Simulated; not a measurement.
# H₂ on a NbAl₃(110) slab cut from the I4/mmm phase: a line through a two-coordinate scan

Method: DFT PBE, scalar-relativistic, plane waves, PAW.

## 1. The starting structure

The structure is triclinic, space group P1 (No. 1). The conventional cell has a = 5.105 Å, b = 5.105 Å, c = 22.182 Å, α = 90.00°, β = 90.00°, γ = 115.50°. Around Al (site symmetry 1) lie 5 Al at 2.72 to 2.89 Å and 2 Nb at 2.89 Å. Al (site symmetry 1) has 3 Nb at 2.65 to 2.72 Å and 8 Al at 2.89 to 2.94 Å as nearest neighbours. Nb (site symmetry 1) has 11 Al at 2.72 to 2.94 Å as nearest neighbours. Around Al (site symmetry 1) lie 7 Al at 2.72 to 2.94 Å and 4 Nb at 2.82 to 2.94 Å and 1 H at 3.02 Å. Nb (site symmetry 1) is surrounded by 1 H at 2.46 Å and 7 Al at 2.65 to 2.82 Å.

Structure file:

```cif
data_structure
_symmetry_space_group_name_H-M 'P1'
_symmetry_Int_Tables_number 1
_cell_length_a 5.1050
_cell_length_b 5.1050
_cell_length_c 22.1818
_cell_angle_alpha 90.000
_cell_angle_beta 90.000
_cell_angle_gamma 115.502
_cell_volume 521.77
loop_
_atom_site_label
_atom_site_type_symbol
_atom_site_symmetry_multiplicity
_atom_site_Wyckoff_symbol
_atom_site_fract_x
_atom_site_fract_y
_atom_site_fract_z
_atom_site_occupancy
Al1 Al 1 a 0.50000 0.00000 0.81967 1
Al2 Al 1 a 0.00000 0.50000 0.81967 1
Al3 Al 1 a 0.00000 0.00000 0.75827 1
Nb1 Nb 1 a 0.50000 0.50000 0.75827 1
Al4 Al 1 a 0.00000 0.50000 0.69227 1
Al5 Al 1 a 0.50000 0.00000 0.69227 1
Al6 Al 1 a 0.50000 0.50000 0.63115 1
Nb2 Nb 1 a 0.00000 0.00000 0.63868 1
H1 H 1 a 0.18634 0.75000 0.56758 1
H2 H 1 a 0.31366 0.75000 0.56758 1
```

This is the start of the line's first point, built on a substrate relaxed beforehand with the same method.

## 2. The scan

Atoms count from 1 in the order of the input.

H2 lies flat over one site of a rigid substrate while its bond length and height are varied.

First coordinate, distance H9-H10: 8 values from 0.650 to 2.650 Å. Second coordinate, height of the H2 axis above the plane of Al7: 9 values from 0.45 to 3.60 Å.

Nothing else is relaxed. Points are written as (first, second).

## 3. The run at (0.650 Å, 1.41 Å)

A dipole layer in the vacuum cancels the field that periodic copies would set up if the slab's two faces differ.

The input, input.yaml:

```yaml
crystal:
  lattice:
    - [5.1050443413, 0.0, 0.0]
    - [2.1979512366, 4.6076553787, 0.0]
    - [0.0, 0.0, 22.1818333134]
  atoms:
    - { symbol: Al, position: [0.5, 0.0, 0.1803277458] }
    - { symbol: Al, position: [0.0, 0.5, 0.1803277458] }
    - { symbol: Al, position: [0.0, 0.0, 0.2417303512] }
    - { symbol: Nb, position: [0.5, 0.5, 0.2417303512] }
    - { symbol: Al, position: [0.0, 0.5, 0.3077292633] }
    - { symbol: Al, position: [0.5, 0.0, 0.3077292633] }
    - { symbol: Al, position: [0.5, 0.5, 0.3688528896] }
    - { symbol: Nb, position: [0.0, 0.0, 0.3613157757] }
    - { symbol: H, position: [0.1863374775, 0.25, 0.43241842] }
    - { symbol: H, position: [0.3136625225, 0.25, 0.43241842] }
basis:
  ecutwfc: 420
kpoints:
  mp_grid: { grid: [6, 6, 1] }
hamiltonian:
  xc: pbe
scf:
  occupations: { method: gaussian, width: 0.1 }
output:
  forces: true
  eigenvalues: true
efield:
  axis: 3
  dipole_correction: true
  ramp_width: 0.04
```

Run with:

```
> dft run input.yaml --threads 1 --pin off --max-ram 3072MiB --backend cpu --events-out ev --progress --plain --runs-dir out
```

Q: Estimate wall time and peak memory on 1 thread of Arm Neoverse V1, shared host.

About 29 s, with a peak of 0.65 GiB.
